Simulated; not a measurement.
# Cs2Se5: a trial structure relaxed, part 3 of 3

Aim: relax Cs2Se5 from this start, structure listed in a database for this formula (P2_12_12_1, No. 19), and see where it ends.

DFT PBE, scalar-relativistic, plane waves, PAW. The steps go on from the part before.

### Step 4. The same system, input altered

File input.yaml:

```yaml
crystal:
  lattice:
    - [7.1975143172, 0.0, 0.0]
    - [0.0, 7.4427516522, 0.0]
    - [0.0, 0.0, 21.0278477419]
  atoms:
    - { symbol: Cs, position: [0.6212187968, 0.4286905898, 0.5040334917] }
    - { symbol: Cs, position: [0.1212187968, 0.0713094102, 0.4959665083] }
    - { symbol: Cs, position: [0.3787812032, 0.9286905898, 0.9959665083] }
    - { symbol: Cs, position: [0.8787812032, 0.5713094102, 0.0040334917] }
    - { symbol: Cs, position: [0.0938142586, 0.3143185483, 0.8171635992] }
    - { symbol: Cs, position: [0.5938142586, 0.1856814517, 0.1828364008] }
    - { symbol: Cs, position: [0.9061857414, 0.8143185483, 0.6828364008] }
    - { symbol: Cs, position: [0.4061857414, 0.6856814517, 0.3171635992] }
    - { symbol: Se, position: [0.593944031, 0.9231185351, 0.543342404] }
    - { symbol: Se, position: [0.093944031, 0.5768814649, 0.456657596] }
    - { symbol: Se, position: [0.406055969, 0.4231185351, 0.956657596] }
    - { symbol: Se, position: [0.906055969, 0.0768814649, 0.043342404] }
    - { symbol: Se, position: [0.4279648355, 0.9369019854, 0.6393484383] }
    - { symbol: Se, position: [0.9279648355, 0.5630980146, 0.3606515617] }
    - { symbol: Se, position: [0.5720351645, 0.4369019854, 0.8606515617] }
    - { symbol: Se, position: [0.0720351645, 0.0630980146, 0.1393484383] }
    - { symbol: Se, position: [0.4502640705, 0.232534861, 0.6844056468] }
    - { symbol: Se, position: [0.9502640705, 0.267465139, 0.3155943532] }
    - { symbol: Se, position: [0.5497359295, 0.732534861, 0.8155943532] }
    - { symbol: Se, position: [0.0497359295, 0.767465139, 0.1844056468] }
    - { symbol: Se, position: [0.2308444463, 0.4199529797, 0.6284905087] }
    - { symbol: Se, position: [0.7308444463, 0.0800470203, 0.3715094913] }
    - { symbol: Se, position: [0.7691555537, 0.9199529797, 0.8715094913] }
    - { symbol: Se, position: [0.2691555537, 0.5800470203, 0.1284905087] }
    - { symbol: Se, position: [0.9246918635, 0.321764081, 0.6490496703] }
    - { symbol: Se, position: [0.4246918635, 0.178235919, 0.3509503297] }
    - { symbol: Se, position: [0.0753081365, 0.821764081, 0.8509503297] }
    - { symbol: Se, position: [0.5753081365, 0.678235919, 0.1490496703] }
basis:
  ecutwfc: 420
kpoints:
  mp_grid: { grid: [4, 4, 2] }
hamiltonian:
  xc: pbe
  hubbard: { sites: [{ species: Cs, l: p, u_eff: 20.0 }] }
scf:
  occupations: { method: gaussian, width: 0.02 }
  max_iter: 80
output:
  forces: true
  eigenvalues: true
  stress: true
```

Command:

```sh
$ dft run input.yaml --threads 4 --pin off --max-ram 10240MiB --backend cpu --events-out ev --progress --plain --runs-dir out
```

The program printed, shortened:

```text
Warning: RAYON_NUM_THREADS=4 ignored (pool sized by the plan → 4); use --threads N
Cs: projections on atomic orbitals take those of the free atom [Kr 4d10] 5s2 5p6 6s1, of charge +0.00 (hamiltonian.pseudopotentials.projection_atoms); the dataset's partial waves leave at most 8.5e-6 of an orbital's norm unspanned inside its sphere
[...]
  atom   5  Cs     0.19299929    -0.05761136    -0.11425618
  atom   6  Cs     0.19299929     0.05761136     0.11425618
  atom   7  Cs    -0.19299929    -0.05761136     0.11425618
  atom   8  Cs    -0.19299929     0.05761136    -0.11425618
[...]
--- Stress (GPa, compression-positive) ---
        2.141382       0.000000       0.000000
        0.000000       2.618606       0.000000
        0.000000       0.000000       2.730126
  P = ⅓ Tr σ = 2.4967 GPa (24.967 kbar)
--- Band table (eV; the first three rows and the last of 18) ---
[...]
Occupation matrices written to <dir>
```

Wall time 3.2 min (4 threads of Intel Xeon Platinum 8488C (Sapphire Rapids), shared host); peak memory 7.7 GiB.

### Step 5. Checking the result

The run converged and reported no error. Convergence says nothing about whether the input makes sense.

Look at the input: hamiltonian.hubbard.sites is [{species: Cs, l: p, u_eff: 20.0}]. The Hubbard parameter is far from any physical value.

To undo it: delete hamiltonian.hubbard.sites.

| run | ending | energy change | pressure (GPa) | gap (eV) | force (eV/Å) | cycles | time |
| --- | --- | --- | --- | --- | --- | --- | --- |
| step 3 | converged | 0 | 0.0 | 1.10 | 0.01 | - | 44 min |
| altered | converged | +1.15 eV/atom (U changed: no physical gain or loss) | 2.5 | 1.14 | 0.43 | 12 | 3.2 min |

Changing the Hubbard U moves the energy by +1.15 eV/atom, and the pressure goes from 0.0 to 2.5 GPa, the gap on the mesh goes from 1.10 to 1.14 eV and the largest force goes from 0.01 to 0.43 eV/Å. The U term adds an energy of its own, so the shift says nothing about which run is better.

### Step 6. Second relaxation

File input.yaml:

```yaml
crystal:
  lattice:
    - [7.1975143172, 0.0, 0.0]
    - [0.0, 7.4427516522, 0.0]
    - [0.0, 0.0, 21.0278477419]
  atoms:
    - { symbol: Cs, position: [0.6212187968, 0.4286905898, 0.5040334917] }
    - { symbol: Cs, position: [0.1212187968, 0.0713094102, 0.4959665083] }
    - { symbol: Cs, position: [0.3787812032, 0.9286905898, 0.9959665083] }
    - { symbol: Cs, position: [0.8787812032, 0.5713094102, 0.0040334917] }
    - { symbol: Cs, position: [0.0938142586, 0.3143185483, 0.8171635992] }
    - { symbol: Cs, position: [0.5938142586, 0.1856814517, 0.1828364008] }
    - { symbol: Cs, position: [0.9061857414, 0.8143185483, 0.6828364008] }
    - { symbol: Cs, position: [0.4061857414, 0.6856814517, 0.3171635992] }
    - { symbol: Se, position: [0.593944031, 0.9231185351, 0.543342404] }
    - { symbol: Se, position: [0.093944031, 0.5768814649, 0.456657596] }
    - { symbol: Se, position: [0.406055969, 0.4231185351, 0.956657596] }
    - { symbol: Se, position: [0.906055969, 0.0768814649, 0.043342404] }
    - { symbol: Se, position: [0.4279648355, 0.9369019854, 0.6393484383] }
    - { symbol: Se, position: [0.9279648355, 0.5630980146, 0.3606515617] }
    - { symbol: Se, position: [0.5720351645, 0.4369019854, 0.8606515617] }
    - { symbol: Se, position: [0.0720351645, 0.0630980146, 0.1393484383] }
    - { symbol: Se, position: [0.4502640705, 0.232534861, 0.6844056468] }
    - { symbol: Se, position: [0.9502640705, 0.267465139, 0.3155943532] }
    - { symbol: Se, position: [0.5497359295, 0.732534861, 0.8155943532] }
    - { symbol: Se, position: [0.0497359295, 0.767465139, 0.1844056468] }
    - { symbol: Se, position: [0.2308444463, 0.4199529797, 0.6284905087] }
    - { symbol: Se, position: [0.7308444463, 0.0800470203, 0.3715094913] }
    - { symbol: Se, position: [0.7691555537, 0.9199529797, 0.8715094913] }
    - { symbol: Se, position: [0.2691555537, 0.5800470203, 0.1284905087] }
    - { symbol: Se, position: [0.9246918635, 0.321764081, 0.6490496703] }
    - { symbol: Se, position: [0.4246918635, 0.178235919, 0.3509503297] }
    - { symbol: Se, position: [0.0753081365, 0.821764081, 0.8509503297] }
    - { symbol: Se, position: [0.5753081365, 0.678235919, 0.1490496703] }
basis:
  ecutwfc: 420
kpoints:
  mp_grid: { grid: [4, 4, 2] }
hamiltonian:
  xc: pbe
scf:
  occupations: { method: gaussian, width: 0.02 }
output:
  forces: true
  stress: true
  eigenvalues: true
relax:
  adjacent_minimum: "off"
  f_tol: 0.01
  max_steps: 80
  cell: { stress_tol: 0.05 }
```

Command:

```sh
$ dft run input.yaml --threads 4 --pin off --max-ram 10240MiB --backend cpu --events-out ev --progress --plain --runs-dir out
```

The program printed:

```text
Warning: RAYON_NUM_THREADS=4 ignored (pool sized by the plan → 4); use --threads N
[... 9 set-up lines as earlier in the session ...]
Crystal: 28 atoms, lattice volume = 1126.447 Å³
Basis set: ecut = 420 eV, 22027 PW (Γ), exchange–correlation on 100×100×288 points (8 copies of the dense FFT grid, shifted against one another)
Bands: 236, of which v1, the nominal top of the filled ones, is band 196 counted from 1 (195 counted from 0)
[... 2 set-up lines as earlier in the session ...]
k-points: 18 of 32
[... 8 set-up lines as earlier in the session ...]
SCF iter   1: F=—  HF=-154765.323413 eV  |F-HF|=—  |Δ(HF+E_count)|=         —  Δρ=1.72e-3  dr2=4.34e-2  ethr=1.77e-3  ⟨swp⟩=6.2  Hψ=16230  notcnv=0  defer=167
preconditioner: auto → Resta (q_TF=auto, 2.288 Å⁻¹)  ε∞=3.2  [insulator: Δε(μ)=1.092 eV  Ē_g=9.996 eV  σ=0.020 eV  W_gap=1.00  n_scr=238 (ndim 8)  ℏωp=14.7 eV  f_vac=0.161  D(μ)=0.00/eV (n_scr^D=0)  ε∞_Penn≈3.2]
SCF iter   2: F=—  HF=-154765.321825 eV  |F-HF|=—  |Δ(HF+E_count)|=   1.59e-3  Δρ=8.95e-4  dr2=1.02e-2  ethr=1.11e-5  ⟨swp⟩=2.0  Hψ=6815  notcnv=0  defer=587
SCF iter   3: F=—  HF=-154765.324832 eV  |F-HF|=—  |Δ(HF+E_count)|=   3.01e-3  Δρ=2.19e-4  dr2=9.53e-4  ethr=2.60e-6  ⟨swp⟩=2.0  Hψ=7322  notcnv=0  defer=587
SCF iter   4: F=—  HF=-154765.324957 eV  |F-HF|=—  |Δ(HF+E_count)|=   1.24e-4  Δρ=1.01e-4  dr2=1.87e-4  ethr=2.43e-7  ⟨swp⟩=2.0  Hψ=7189  notcnv=0  defer=587
SCF iter   5: F=—  HF=-154765.325201 eV  |F-HF|=—  |Δ(HF+E_count)|=   2.44e-4  Δρ=3.55e-5  dr2=3.06e-5  ethr=4.76e-8  ⟨swp⟩=2.0  Hψ=5109  notcnv=0  defer=587
SCF iter   6: F=—  HF=-154765.324907 eV  |F-HF|=—  |Δ(HF+E_count)|=   2.94e-4  Δρ=1.84e-5  dr2=8.13e-6  ethr=7.81e-9  ⟨swp⟩=2.0  Hψ=7189  notcnv=0  defer=587
SCF iter   7: F=—  HF=-154765.324910 eV  |F-HF|=—  |Δ(HF+E_count)|=   3.67e-6  Δρ=5.53e-6  dr2=5.55e-7  ethr=2.07e-9  ⟨swp⟩=2.0  Hψ=6901  notcnv=0  defer=587
SCF iter   8: F=-154765.324911 eV  HF=-154765.324911 eV  |F-HF|=4.81e-8  |Δ(HF+E_count)|=   8.31e-7  Δρ=2.14e-6  dr2=9.62e-8  ethr=2.55e-11  ⟨swp⟩=12.2  Hψ=22319  notcnv=0
SCF 1 converged in 8 iterations: F = -154765.324911 eV  dr2 = 9.62e-8
relax step   1: F+E_penalty+E_count = -154765.32491132 eV  Δ(F+E_penalty+E_count) = +0.000e0 eV  max|allowed force component| = 4.433e-3 eV/Å  Δτ_max = 0.0000 Å  P = +0.005 GPa  Ω = 1126.447 Å³  (8 SCF iters, dr2 threshold 1.00e-7 eV, accepted)
Initial density: handed on by an earlier stage of this run
Initial wavefunctions: pseudopotential atomic-orbital guess (no wavefunctions were taken with the density)
iter 1 solved again at ethr=4.43e-8 eV; its pass at ethr=3.10e-3 eV (dr2=1.74e-4 eV) is discarded
SCF iter   1: F=—  HF=-154765.325229 eV  |F-HF|=—  |Δ(HF+E_count)|=         —  Δρ=2.14e-6  dr2=9.04e-8  ethr=4.43e-8  ⟨swp⟩=5.3  Hψ=28044  notcnv=0  defer=2
preconditioner: auto → Resta (q_TF=auto, 2.288 Å⁻¹)  ε∞=3.2  [insulator: Δε(μ)=1.103 eV  Ē_g=9.993 eV  σ=0.020 eV  W_gap=1.00  n_scr=238 (ndim 8)  ℏωp=14.7 eV  f_vac=0.160  D(μ)=0.00/eV (n_scr^D=0)  ε∞_Penn≈3.2]
SCF iter   2: F=—  HF=-154765.324911 eV  |F-HF|=—  |Δ(HF+E_count)|=   3.17e-4  Δρ=1.16e-6  dr2=2.80e-8  ethr=2.31e-11  ⟨swp⟩=3.0  Hψ=10845  notcnv=0
SCF iter   3: F=—  HF=-154765.324911 eV  |F-HF|=—  |Δ(HF+E_count)|=   3.66e-8  Δρ=7.43e-7  dr2=1.24e-8  ethr=7.15e-12  ⟨swp⟩=2.0  Hψ=6577  notcnv=0
SCF iter   4: F=—  HF=-154765.324911 eV  |F-HF|=—  |Δ(HF+E_count)|=   3.20e-8  Δρ=2.23e-7  dr2=1.32e-9  ethr=3.17e-12  ⟨swp⟩=2.0  Hψ=5776  notcnv=0
SCF iter   5: F=-154765.324911 eV  HF=-154765.324911 eV  |F-HF|=5.82e-11  |Δ(HF+E_count)|=   1.69e-9  Δρ=1.06e-7  dr2=1.85e-10  ethr=1.00e-12  ⟨swp⟩=5.3  Hψ=18512  notcnv=0
SCF 2 converged in 5 iterations: F = -154765.324911 eV  dr2 = 1.85e-10
relax step   2: F+E_penalty+E_count = -154765.32491139 eV  Δ(F+E_penalty+E_count) = -6.758e-8 eV  max|allowed force component| = 4.388e-3 eV/Å  Δτ_max = 0.0000 Å  P = +0.005 GPa  Ω = 1126.447 Å³  stress off target by 1.08e-2 GPa  SCF on the basis re-selected at this cell (its energy is not comparable with the rows above)  (5 SCF iters)
basis re-selected at this cell: Δ(F+E_penalty+E_count) = -6.758e-8 eV, ΔP = +0.000 GPa vs the last step (what re-selecting the basis moved, of the pressure what is left beyond the Pulay correction that the steps carried, after the strain that the cell walked since its last selection, with what the two solves' SCF thresholds leave and, on support functions, any second-order correction that the steps lacked; it is no measure of the basis error at this ecutwfc). This SCF's stress stands 1.08e-2 GPa from its target on what of the cell is left free (relax.cell.stress_tol is 5.00e-2 GPa) and its largest allowed force component is 4.39e-3 eV/Å (relax.f_tol is 1.00e-2 eV/Å): within both
SCF converged after 5 iterations
Free energy (F): -154765.324911 eV
Harris-Foulkes:  -154765.324911 eV  (|F-HF|=5.82e-11)
Internal energy: -154765.324911 eV  (E = F + TS)
E sigma→0 (E₀):  -154765.324911 eV
Fermi energy:    4.864006 eV
--- Per-component energies (eV) ---
  E_band       = -9219.245035
  E_kinetic    = 3492.728847
  E_local      = -66281.934708  (includes V_loc(G=0)·N_el)
  E_nonlocal   = -11657.526069
  E_hartree    = 31999.613942
  E_xc         = -3472.041021
  E_vxc        = -2964.991052  (∫ρ·V_xc dr)
  E_paw        = -78769.757728  (= ΣΔE_a)
  E_vpaw       = 4193.262903  (= ΣTr[D̂ρ^β])
  E_aug_tail   = -0.011975  (compensation charges beyond the density's cutoff)
  E_ewald      = -30076.396199
  E_smearing   = -0.000000  (= −TS)
  E_closure    = 0.000000  (closes the sum)
  Σ components = -154765.324911   (vs F -154765.324911, Δ=0.00e0)
--- Forces (eV/Å), atoms counted from 1 ---
  atom   1  Cs    -0.00046527     0.00066580    -0.00136379
  atom   2  Cs    -0.00046527    -0.00066580     0.00136379
  atom   3  Cs     0.00046527     0.00066580     0.00136379
  atom   4  Cs     0.00046527    -0.00066580    -0.00136379
  atom   5  Cs     0.00024762    -0.00055156     0.00010891
  atom   6  Cs     0.00024762     0.00055156    -0.00010891
  atom   7  Cs    -0.00024762    -0.00055156    -0.00010891
  atom   8  Cs    -0.00024762     0.00055156     0.00010891
  atom   9  Se    -0.00092747    -0.00109971     0.00148276
  atom  10  Se    -0.00092747     0.00109971    -0.00148276
  atom  11  Se     0.00092747    -0.00109971    -0.00148276
  atom  12  Se     0.00092747     0.00109971     0.00148276
  atom  13  Se    -0.00022381     0.00069018    -0.00351256
  atom  14  Se    -0.00022381    -0.00069018     0.00351256
  atom  15  Se     0.00022381     0.00069018     0.00351256
  atom  16  Se     0.00022381    -0.00069018    -0.00351256
  atom  17  Se     0.00106590     0.00173997     0.00067250
  atom  18  Se     0.00106590    -0.00173997    -0.00067250
  atom  19  Se    -0.00106590     0.00173997    -0.00067250
  atom  20  Se    -0.00106590    -0.00173997     0.00067250
  atom  21  Se     0.00438846     0.00057509    -0.00155501
  atom  22  Se     0.00438846    -0.00057509     0.00155501
  atom  23  Se    -0.00438846     0.00057509     0.00155501
  atom  24  Se    -0.00438846    -0.00057509    -0.00155501
  atom  25  Se    -0.00407584    -0.00277396     0.00263765
  atom  26  Se    -0.00407584     0.00277396    -0.00263765
  atom  27  Se     0.00407584    -0.00277396    -0.00263765
  atom  28  Se     0.00407584     0.00277396     0.00263765
  max |Σ_I F_I| component: 1.73e-18 eV/Å
--- Stress (GPa, compression-positive) ---
        0.000151       0.000000       0.000000
        0.000000       0.003536       0.000000
        0.000000       0.000000       0.010814
  P = ⅓ Tr σ = 0.0048 GPa (0.048 kbar)
--- Band table (eV; the first three rows and the last of 18) ---
  k-point 0: bands = ["-43.8862", "-43.8862", "-43.8862", "-43.8862", "-43.8615", "-43.8615", "-43.8615", "-43.8615", "-43.8515", "-43.8515", "-43.8515", "-43.8515", "-43.8310", "-43.8310", "-43.8310", "-43.8310", "-43.7862", "-43.7862", "-43.7862", "-43.7862", "-43.7787", "-43.7787", "-43.7787", "-43.7787", "-43.6859", "-43.6859", "-43.6859", "-43.6859", "-43.6663", "-43.6663", "-43.6663", "-43.6663", "-43.6169", "-43.6169", "-43.6169", "-43.6169", "-43.6150", "-43.6150", "-43.6150", "-43.6150", "-43.6058", "-43.6058", "-43.6058", "-43.6058", "-43.5827", "-43.5827", "-43.5827", "-43.5827", "-43.5626", "-43.5626", "-43.5626", "-43.5626", "-43.5410", "-43.5410", "-43.5410", "-43.5410", "-43.5056", "-43.5056", "-43.5056", "-43.5056", "-42.5020", "-42.5020", "-42.5020", "-42.5020", "-42.4563", "-42.4563", "-42.4563", "-42.4563", "-42.4293", "-42.4293", "-42.4293", "-42.4293", "-42.3944", "-42.3944", "-42.3944", "-42.3944", "-42.3865", "-42.3865", "-42.3865", "-42.3865", "-42.3493", "-42.3493", "-42.3493", "-42.3493", "-42.1582", "-42.1582", "-42.1582", "-42.1582", "-42.1567", "-42.1567", "-42.1567", "-42.1567", "-42.1228", "-42.1228", "-42.1228", "-42.1228", "-42.1221", "-42.1221", "-42.1221", "-42.1221", "-16.8959", "-16.8954", "-16.8848", "-16.8843", "-16.8243", "-16.8242", "-16.7954", "-16.7954", "-10.5645", "-10.5616", "-10.5356", "-10.5325", "-9.5302", "-9.5263", "-9.5062", "-9.5021", "-8.0839", "-8.0825", "-8.0473", "-8.0472", "-6.5778", "-6.5759", "-6.5388", "-6.5363", "-6.0284", "-5.9759", "-5.9682", "-5.9138", "-3.8670", "-3.8666", "-3.8405", "-3.8402", "-3.8322", "-3.8303", "-3.8183", "-3.8125", "-3.7843", "-3.7639", "-3.7560", "-3.7489", "-3.7169", "-3.7107", "-3.6993", "-3.6605", "-3.6534", "-3.6436", "-3.6407", "-3.6130", "-3.6005", "-3.5977", "-3.5179", "-3.5151", "-0.6558", "-0.5579", "-0.5481", "-0.4568", "0.1340", "0.1439", "0.2108", "0.3711", "0.3952", "0.4906", "0.5256", "0.5891", "0.7606", "0.7719", "0.8464", "0.8495", "1.8440", "1.8900", "1.9875", "2.0098", "2.1419", "2.1493", "2.1865", "2.1984", "3.0200", "3.0709", "3.0825", "3.1553", "3.2743", "3.2781", "3.3169", "3.3213", "3.4165", "3.4346", "3.4425", "3.4830", "3.9778", "4.0219", "4.1256", "4.1404", "4.2482", "4.2522", "4.2581", "4.3126", "5.4372", "5.6556", "5.7027", "5.7193", "5.9309", "6.1641", "6.2004", "6.3063", "6.6579", "6.7479", "6.9182", "7.1187", "7.2039", "7.2535", "7.3503", "7.3885", "7.5798", "8.3623", "8.3884", "8.4002", "8.6027", "8.6991", "8.8820", "8.9097", "8.9448", "8.9812", "9.0973", "9.1358", "9.1622", "9.2458", "9.2563", "9.3678", "9.4987", "9.5575", "9.6200", "9.7295", "9.7786", "9.8468", "10.0657", "10.0658"]
[... 3 lines left out ...]
--- Relaxed structure (1 steps of the walk, 1 accepted, 1 SCFs on fresh bases) ---
  F+E_penalty+E_count = -154765.32491139 eV   max|allowed force component| = 4.388e-3 eV/Å   (the final SCF, on the basis selected at the relaxed cell)
  cell:  # Å, volume = 1126.4473 Å³
    - [7.1975143172, 0.0, 0.0]
    - [0.0, 7.4427516522, 0.0]
    - [0.0, 0.0, 21.0278477419]
  atoms:
    - { symbol: Cs, position: [0.6212187968, 0.4286905898, 0.5040334917] }
    - { symbol: Cs, position: [0.12121879679999999, 0.0713094102, 0.4959665083] }
    - { symbol: Cs, position: [0.3787812032, 0.9286905898000001, 0.9959665083000001] }
    - { symbol: Cs, position: [0.8787812032, 0.5713094102, 0.0040334917] }
    - { symbol: Cs, position: [0.0938142586, 0.31431854830000006, 0.8171635992000001] }
    - { symbol: Cs, position: [0.5938142586, 0.18568145170000003, 0.1828364008] }
    - { symbol: Cs, position: [0.9061857414, 0.8143185483000001, 0.6828364008000001] }
    - { symbol: Cs, position: [0.4061857414, 0.6856814517, 0.31716359920000003] }
    - { symbol: Se, position: [0.5939440309999999, 0.9231185351000001, 0.543342404] }
    - { symbol: Se, position: [0.093944031, 0.5768814649, 0.456657596] }
    - { symbol: Se, position: [0.406055969, 0.4231185351000001, 0.956657596] }
    - { symbol: Se, position: [0.906055969, 0.07688146490000002, 0.043342404] }
    - { symbol: Se, position: [0.4279648355, 0.9369019854000001, 0.6393484383] }
    - { symbol: Se, position: [0.9279648354999999, 0.5630980146, 0.3606515617] }
    - { symbol: Se, position: [0.5720351645, 0.4369019854, 0.8606515617] }
    - { symbol: Se, position: [0.07203516449999998, 0.0630980146, 0.1393484383] }
    - { symbol: Se, position: [0.4502640705, 0.23253486100000004, 0.6844056468] }
    - { symbol: Se, position: [0.9502640705, 0.267465139, 0.3155943532] }
    - { symbol: Se, position: [0.5497359295, 0.7325348610000001, 0.8155943531999998] }
    - { symbol: Se, position: [0.04973592949999999, 0.767465139, 0.1844056468] }
    - { symbol: Se, position: [0.2308444463, 0.41995297970000006, 0.6284905087] }
    - { symbol: Se, position: [0.7308444463, 0.08004702030000001, 0.3715094913] }
    - { symbol: Se, position: [0.7691555537, 0.9199529797, 0.8715094913000001] }
    - { symbol: Se, position: [0.2691555537, 0.5800470203000001, 0.1284905087] }
    - { symbol: Se, position: [0.9246918635, 0.321764081, 0.6490496703] }
    - { symbol: Se, position: [0.4246918635, 0.17823591900000002, 0.3509503297] }
    - { symbol: Se, position: [0.0753081365, 0.821764081, 0.8509503297] }
    - { symbol: Se, position: [0.5753081364999999, 0.6782359190000001, 0.1490496703] }
```

Run time: 4.5 min. Hardware: 4 threads of Intel Xeon Platinum 8488C (Sapphire Rapids), shared host; peak memory 6.4 GiB.

The steps of the relaxation:

```csv
step,energy from step 1 (eV/cell),largest force component (eV/Å),pressure (GPa),volume (Å³)
1,0.0000,0.0044,0.00,1126.45
2,0.0000,0.0044,0.00,1126.45
```

Step 1 is the start. Step 2 repeats the geometry before it on a plane-wave basis chosen anew for that cell, so its energy need not be comparable with the rows above.

|  | before | after | change |
| --- | --- | --- | --- |
| a (Å) | 7.198 | 7.198 | 0.0 % |
| b (Å) | 7.443 | 7.443 | 0.0 % |
| c (Å) | 21.028 | 21.028 | 0.0 % |
| volume (Å³/atom) | 40.23 | 40.23 | 0.0 % |
| shortest distance (Å) | 2.348 | 2.348 | 0.0 % |
| space group (0.01 Å) | P2_12_12_1 | P2_12_12_1 | same |

The run keeps the 4 symmetry operations of the start, so it could not have lowered the symmetry.

### Step 7. Results

The summary covers parts 1 to 3. Changes of volume or cell count from the first structure of part 1.

Formation energies count from the elements, computed with the same settings in runs not shown here.

| quantity | value |
| --- | --- |
| cell | a = 7.198 Å, b = 7.443 Å, c = 21.028 Å, α = 90.00°, β = 90.00°, γ = 90.00° |
| space group | P2_12_12_1 (No. 19) |
| volume | 40.23 Å³/atom |
| gap on the mesh | 1.10 eV |
| formation energy from the elements | -0.630 eV/atom |

In words: The space group stayed P2_12_12_1, and from the first guess the volume went from 37.04 to 40.23 Å³/atom. With -0.63 eV/atom it lies under the elements, which doesn't yet make it stable against other compounds of them.
